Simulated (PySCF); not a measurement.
**SBr: changing the method**

Starting from one script, swap the method and compare what comes out for SBr.

Method: method and basis as typed in the scripts; program: PySCF 2.14.0.

1 further run of the same task is left out (it didn't finish).

**1. Starting geometry**

SBr: 2 atoms, charge 0, spin multiplicity 2.

Bond lengths: S1–Br2 1.890 Å.

**2. The base run**

File input.py:

```python
from pyscf import gto, scf, mp

mol = gto.M(
    atom='S 0 0 0; Br 0 0 1.89',
    basis='cc-pvdz',
    charge=0,
    spin=1,
    verbose=4,
)
mf = scf.UHF(mol)
mf.kernel()
mp.MP2(mf, frozen=14).kernel()
mf.dip_moment()
print('orbital energies (hartree):', [e[max(0, n-3):n+3].round(4) for e, n in zip(mf.mo_energy, mol.nelec)])
```

Launch:

```
> python input.py
```

The log of the run:

```text
PySCF version 2.14.0

[INPUT] verbose = 4
[INPUT] num. atoms = 2
[INPUT] num. electrons = 51
[INPUT] charge = 0
[INPUT] spin (= nelec alpha-beta = 2S) = 1
[INPUT] symmetry False subgroup None
[INPUT] Mole.unit = angstrom
[INPUT] Symbol           X                Y                Z      unit          X                Y                Z       unit  Magmom
[INPUT]  1 S      0.000000000000   0.000000000000   0.000000000000 AA    0.000000000000   0.000000000000   0.000000000000 Bohr   0.0
[INPUT]  2 Br     0.000000000000   0.000000000000   1.890000000000 AA    0.000000000000   0.000000000000   3.571582375428 Bohr   0.0

nuclear repulsion = 156.79324768
number of shells = 11
number of NR pGTOs = 118
number of NR cGTOs = 45
basis = cc-pvdz
ecp = {}

******** <class 'pyscf.scf.uhf.UHF'> ********
method = UHF
initial guess = minao
damping factor = 0
level_shift factor = 0
DIIS = <class 'pyscf.scf.diis.CDIIS'>
diis_start_cycle = 1
diis_space = 8
diis_damp = 0
SCF conv_tol = 1e-09
SCF conv_tol_grad = None
SCF max_cycles = 50
direct_scf = True
direct_scf_tol = 1e-13
number electrons alpha = 26  beta = 25
Set gradient conv threshold to 3.16228e-05
init E= -2969.29011404884
[... the frontier-level lines of each cycle are left out ...]

cycle= 1 E= -2969.82696764751  delta_E= -0.537  |g|= 0.169  |ddm|= 1.19
cycle= 2 E= -2969.84906435596  delta_E= -0.0221  |g|= 0.0697  |ddm|= 0.222
cycle= 3 E= -2969.85271537319  delta_E= -0.00365  |g|= 0.0238  |ddm|= 0.0753
cycle= 4 E= -2969.85406180081  delta_E= -0.00135  |g|= 0.0113  |ddm|= 0.0471
cycle= 5 E= -2969.85444346363  delta_E= -0.000382  |g|= 0.00588  |ddm|= 0.0269
cycle= 6 E= -2969.85458751782  delta_E= -0.000144  |g|= 0.00244  |ddm|= 0.0204
cycle= 7 E= -2969.85460526732  delta_E= -1.77e-05  |g|= 0.000495  |ddm|= 0.00899
cycle= 8 E= -2969.85460577365  delta_E= -5.06e-07  |g|= 0.000108  |ddm|= 0.00125
cycle= 9 E= -2969.85460579666  delta_E= -2.3e-08  |g|= 2.63e-05  |ddm|= 0.000283
cycle= 10 E= -2969.85460579782  delta_E= -1.16e-09  |g|= 9.14e-06  |ddm|= 5.23e-05
cycle= 11 E= -2969.85460579798  delta_E= -1.64e-10  |g|= 2.07e-06  |ddm|= 2.16e-05
Extra cycle  E= -2969.85460579798  delta_E= -1.82e-12  |g|= 1.03e-06  |ddm|= 2.73e-06
converged SCF energy = -2969.85460579798  <S^2> = 0.76160302  2S+1 = 2.0115696

******** <class 'pyscf.mp.ump2.UMP2'> ********
nocc = (np.int64(12), np.int64(11)), nmo = (31, 31)
frozen orbitals 14
E(UMP2) = -2970.08938269932  E_corr = -0.234776901332679
E(SCS-UMP2) = -2970.07849201883  E_corr = -0.22388622084213
E_corr(same-spin) = -0.0667454547197133
E_corr(oppo-spin) = -0.168031446612966
Dipole moment(X, Y, Z, Debye): -0.00000,  0.00000,  0.53622
orbital energies (hartree): [array([-0.5356, -0.389 , -0.3471,  0.1433,  0.4458,  0.5439]), array([-0.5273, -0.4793, -0.3318,  0.0087,  0.16  ,  0.4555])]
```

It took 1.3 s on 1 thread, shared host.

Base result: E(SCF) = -2969.854606 Eh, 11 cycles, E(MP2) − E(SCF) = -0.23478 Eh, ⟨S²⟩ = 0.762, μ = 0.54 D (of the SCF density).

The bond length is a typed value, not an optimised one.

**3. Wb97 (UKS)**

Variant 1 changes functional: none (Hartree–Fock) → wb97; SCF type: UHF → UKS; step after the SCF: mp2 → analyze.

File input.py:

```python
from pyscf import gto, dft

mol = gto.M(
    atom='S 0 0 0; Br 0 0 1.89',
    basis='cc-pvdz',
    charge=0,
    spin=1,
    verbose=4,
)
mf = dft.UKS(mol, xc='wb97')
mf.kernel()
mf.analyze()
print('orbital energies (hartree):', [e[max(0, n-3):n+3].round(4) for e, n in zip(mf.mo_energy, mol.nelec)])
```

Launch:

```
> python input.py
```

The log of the run:

```text
[... 20 set-up lines left out, the same as in an earlier log ...]
******** <class 'pyscf.dft.uks.UKS'> ********
method = UKS
[... 13 set-up lines left out, the same as in an earlier log ...]
XC library pyscf.dft.libxc version 7.0.0
    S. Lehtola, C. Steigemann, M. J.T. Oliveira, and M. A.L. Marques.,  SoftwareX 7, 1–5 (2018)
XC functionals = wb97
    J.-D. Chai and M. Head-Gordon.,  J. Chem. Phys. 128, 084106 (2008)
radial grids:
    Treutler-Ahlrichs [JCP 102, 346 (1995); DOI:10.1063/1.469408] (M4) radial grids
[... 1 set-up line left out, the same as in an earlier log ...]
becke partition: Becke, JCP 88, 2547 (1988); DOI:10.1063/1.454033
pruning grids: <function nwchem_prune>
grids dens level: 3
symmetrized grids: False
atomic radii adjust function: <function treutler_atomic_radii_adjust>
small_rho_cutoff = 0
[... 1 set-up line left out, the same as in an earlier log ...]
tot grids = 39304
init E= -2971.7914736545
[... the frontier-level lines of each cycle are left out ...]

cycle= 1 E= -2972.36781700324  delta_E= -0.576  |g|= 0.17  |ddm|= 1.17
cycle= 2 E= -2972.38461488943  delta_E= -0.0168  |g|= 0.0959  |ddm|= 0.257
cycle= 3 E= -2972.38976124246  delta_E= -0.00515  |g|= 0.0158  |ddm|= 0.101
cycle= 4 E= -2972.39019635011  delta_E= -0.000435  |g|= 0.00946  |ddm|= 0.0274
cycle= 5 E= -2972.39033782865  delta_E= -0.000141  |g|= 0.0037  |ddm|= 0.0158
cycle= 6 E= -2972.3903934709  delta_E= -5.56e-05  |g|= 0.00186  |ddm|= 0.0117
cycle= 7 E= -2972.39040419454  delta_E= -1.07e-05  |g|= 0.000366  |ddm|= 0.00668
cycle= 8 E= -2972.39040461884  delta_E= -4.24e-07  |g|= 5.07e-05  |ddm|= 0.00136
cycle= 9 E= -2972.39040462373  delta_E= -4.89e-09  |g|= 1.03e-05  |ddm|= 0.000121
cycle= 10 E= -2972.39040462387  delta_E= -1.43e-10  |g|= 2.58e-06  |ddm|= 1.95e-05
Extra cycle  E= -2972.39040462389  delta_E= -1.5e-11  |g|= 1.27e-06  |ddm|= 4.02e-06
converged SCF energy = -2972.39040462389  <S^2> = 0.75501711  2S+1 = 2.0050108
**** SCF Summaries ****
Total Energy =                       -2972.390404623887662
Nuclear Repulsion Energy =             156.793247680000036
One-electron Energy =                -4442.724042359803207
Two-electron Energy =                 1313.540390055915395
Two-electron Coulomb Energy =         1430.742552210308304
DFT Exchange-Correlation Energy =     -117.202162154392994
**** MO energy ****
                             alpha | beta                alpha | beta
MO #1   energy= -481.411873219683  | -481.411301701491  occ= 1 | 1
MO #2   energy= -88.3619496437331  | -88.3585305859356  occ= 1 | 1
MO #3   energy= -62.1402087495811  | -62.1398667837559  occ= 1 | 1
MO #4   energy= -56.0508267308297  | -56.0505477954131  occ= 1 | 1
MO #5   energy= -56.0490603579667  | -56.0478591428404  occ= 1 | 1
MO #6   energy= -56.0467779515358  | -56.0464620270386  occ= 1 | 1
MO #7   energy= -8.71463810544939  | -8.71417982564275  occ= 1 | 1
MO #8   energy= -7.94228322020839  | -7.94116695499731  occ= 1 | 1
MO #9   energy= -6.5889352023692   | -6.58869977505296  occ= 1 | 1
MO #10  energy= -6.5787390866244   | -6.57768744489233  occ= 1 | 1
MO #11  energy= -6.57200893648861  | -6.57178091051821  occ= 1 | 1
MO #12  energy= -5.95413064949701  | -5.95238426516711  occ= 1 | 1
MO #13  energy= -5.95198807024687  | -5.9457388100439   occ= 1 | 1
MO #14  energy= -5.93673398697514  | -5.93500180150492  occ= 1 | 1
MO #15  energy= -2.77491695233787  | -2.77434927699715  occ= 1 | 1
MO #16  energy= -2.7725915190494   | -2.77156702559517  occ= 1 | 1
MO #17  energy= -2.76753388704167  | -2.76737545295895  occ= 1 | 1
MO #18  energy= -2.75998344366668  | -2.75904755950899  occ= 1 | 1
MO #19  energy= -2.75941896933216  | -2.75860270787577  occ= 1 | 1
MO #20  energy= -1.06465722041716  | -1.05060139030739  occ= 1 | 1
MO #21  energy= -0.796717146973292 | -0.758420264251414 occ= 1 | 1
MO #22  energy= -0.535880477644043 | -0.516478786909529 occ= 1 | 1
MO #23  energy= -0.533060804663742 | -0.505644648734612 occ= 1 | 1
MO #24  energy= -0.511861526948237 | -0.481372614040387 occ= 1 | 1
MO #25  energy= -0.367343255218232 | -0.324062672433799 occ= 1 | 1
MO #26  energy= -0.335613679246067 | -0.0557623799994025 occ= 1 | 0
MO #27  energy= 0.095541162654202  | 0.106481127612414  occ= 0 | 0
MO #28  energy= 0.385463384397588  | 0.391771574891535  occ= 0 | 0
MO #29  energy= 0.465427718701488  | 0.488602918969838  occ= 0 | 0
MO #30  energy= 0.484470055600584  | 0.491168400735229  occ= 0 | 0
MO #31  energy= 0.543620453099759  | 0.544708496356581  occ= 0 | 0
MO #32  energy= 0.570155221146272  | 0.572865055430488  occ= 0 | 0
MO #33  energy= 0.584661231386647  | 0.607687573627583  occ= 0 | 0
MO #34  energy= 0.590893509568836  | 0.608934016088423  occ= 0 | 0
MO #35  energy= 0.591591820153837  | 0.612789369556378  occ= 0 | 0
MO #36  energy= 0.603615082789457  | 0.614144894758472  occ= 0 | 0
MO #37  energy= 0.624535312344357  | 0.635661742061964  occ= 0 | 0
MO #38  energy= 0.637881544936402  | 0.639869474558581  occ= 0 | 0
MO #39  energy= 0.725594334129021  | 0.770194507847425  occ= 0 | 0
MO #40  energy= 0.725868828323434  | 0.774331785737685  occ= 0 | 0
MO #41  energy= 0.794705501382819  | 0.800189439649917  occ= 0 | 0
MO #42  energy= 0.960248203611115  | 0.972293171920618  occ= 0 | 0
MO #43  energy= 0.971854966024914  | 1.00237733208474   occ= 0 | 0
MO #44  energy= 0.995156305983316  | 1.00508290246423   occ= 0 | 0
MO #45  energy= 1.37849892532241   | 1.38919732713316   occ= 0 | 0

To work with the spin densities directly, `use mulliken_meta_spin()` only printing them here.

 ** Mulliken spin pop alpha/beta on meta-lowdin orthogonal AOs **
 ** Mulliken Spin Density (per AO)  **
spin_pop of  0 S 1s        0.00000
spin_pop of  0 S 2s        0.00000
spin_pop of  0 S 3s        0.01028
spin_pop of  0 S 4s       -0.00018
spin_pop of  0 S 2px       0.00010
spin_pop of  0 S 2py       0.00001
spin_pop of  0 S 2pz      -0.00000
spin_pop of  0 S 3px       0.71380
spin_pop of  0 S 3py       0.05159
spin_pop of  0 S 3pz      -0.00264
spin_pop of  0 S 4px       0.00130
spin_pop of  0 S 4py      -0.00002
spin_pop of  0 S 4pz       0.00105
spin_pop of  0 S 3dxy      0.00009
spin_pop of  0 S 3dyz     -0.00014
spin_pop of  0 S 3dz^2     0.00094
spin_pop of  0 S 3dxz     -0.00266
spin_pop of  0 S 3dx2-y2    0.00028
spin_pop of  1 Br 1s        0.00000
spin_pop of  1 Br 2s        0.00000
spin_pop of  1 Br 3s        0.00005
spin_pop of  1 Br 4s        0.00178
spin_pop of  1 Br 5s        0.00009
spin_pop of  1 Br 2px       0.00000
spin_pop of  1 Br 2py       0.00000
spin_pop of  1 Br 2pz      -0.00000
spin_pop of  1 Br 3px       0.00005
spin_pop of  1 Br 3py       0.00000
spin_pop of  1 Br 3pz      -0.00000
spin_pop of  1 Br 4px       0.22139
spin_pop of  1 Br 4py       0.01603
spin_pop of  1 Br 4pz      -0.01240
spin_pop of  1 Br 5px       0.00106
spin_pop of  1 Br 5py       0.00015
spin_pop of  1 Br 5pz       0.00030
spin_pop of  1 Br 3dxy     -0.00001
spin_pop of  1 Br 3dyz     -0.00000
spin_pop of  1 Br 3dz^2    -0.00000
spin_pop of  1 Br 3dxz     -0.00001
spin_pop of  1 Br 3dx2-y2   -0.00001
spin_pop of  1 Br 4dxy      0.00002
spin_pop of  1 Br 4dyz     -0.00059
spin_pop of  1 Br 4dz^2     0.00030
spin_pop of  1 Br 4dxz     -0.00207
spin_pop of  1 Br 4dx2-y2    0.00005
 ** Mulliken Spin Density (per atom)  **
spin density of  0 S =      0.77381
spin density of  1 Br =      0.22619
 ** Mulliken pop alpha/beta on meta-lowdin orthogonal AOs **
 ** Mulliken pop       alpha | beta **
pop of  0 S 1s        1.00000 | 1.00000
pop of  0 S 2s        0.99991 | 0.99991
pop of  0 S 3s        0.92508 | 0.91479
pop of  0 S 4s        0.00346 | 0.00365
pop of  0 S 2px       0.99998 | 0.99988
pop of  0 S 2py       0.99998 | 0.99997
pop of  0 S 2pz       0.99992 | 0.99992
pop of  0 S 3px       0.99222 | 0.27843
pop of  0 S 3py       0.99159 | 0.94000
pop of  0 S 3pz       0.49712 | 0.49975
pop of  0 S 4px       0.00160 | 0.00030
pop of  0 S 4py       0.00138 | 0.00139
pop of  0 S 4pz       0.00760 | 0.00655
pop of  0 S 3dxy      0.00014 | 0.00004
pop of  0 S 3dyz      0.00481 | 0.00495
pop of  0 S 3dz^2     0.01076 | 0.00982
pop of  0 S 3dxz      0.00474 | 0.00739
pop of  0 S 3dx2-y2    0.00041 | 0.00013
pop of  1 Br 1s        1.00000 | 1.00000
pop of  1 Br 2s        0.99996 | 0.99995
pop of  1 Br 3s        0.99885 | 0.99880
pop of  1 Br 4s        0.94088 | 0.93910
pop of  1 Br 5s        0.00274 | 0.00265
pop of  1 Br 2px       1.00000 | 1.00000
pop of  1 Br 2py       1.00000 | 1.00000
pop of  1 Br 2pz       1.00000 | 1.00000
pop of  1 Br 3px       0.99994 | 0.99989
pop of  1 Br 3py       0.99994 | 0.99994
pop of  1 Br 3pz       0.99987 | 0.99988
pop of  1 Br 4px       0.99502 | 0.77364
pop of  1 Br 4py       0.99516 | 0.97912
pop of  1 Br 4pz       0.59793 | 0.61032
pop of  1 Br 5px       0.00159 | 0.00053
pop of  1 Br 5py       0.00147 | 0.00133
pop of  1 Br 5pz       0.00695 | 0.00665
pop of  1 Br 3dxy      0.99996 | 0.99997
pop of  1 Br 3dyz      0.99995 | 0.99995
pop of  1 Br 3dz^2     0.99991 | 0.99991
pop of  1 Br 3dxz      0.99994 | 0.99995
pop of  1 Br 3dx2-y2    0.99996 | 0.99997
pop of  1 Br 4dxy      0.00006 | 0.00004
pop of  1 Br 4dyz      0.00572 | 0.00631
pop of  1 Br 4dz^2     0.00844 | 0.00814
pop of  1 Br 4dxz      0.00497 | 0.00703
pop of  1 Br 4dx2-y2    0.00010 | 0.00005
In total            26.00000 | 25.00000
 ** Mulliken atomic charges   ( Nelec_alpha | Nelec_beta ) **
charge of  0S =     -0.10759  (     8.44070      7.66689 )
charge of  1Br =      0.10759  (    17.55930     17.33311 )
Dipole moment(X, Y, Z, Debye): -0.00000, -0.00000,  0.95941
orbital energies (hartree): [array([-0.5119, -0.3673, -0.3356,  0.0955,  0.3855,  0.4654]), array([-0.5056, -0.4814, -0.3241, -0.0558,  0.1065,  0.3918])]
```

It took 5.9 s on 1 thread, shared host.

This run: E(SCF) = -2972.390405 Eh, 10 cycles, ⟨S²⟩ = 0.755, μ = 0.96 D.

(Continued in part 2 of 3.)
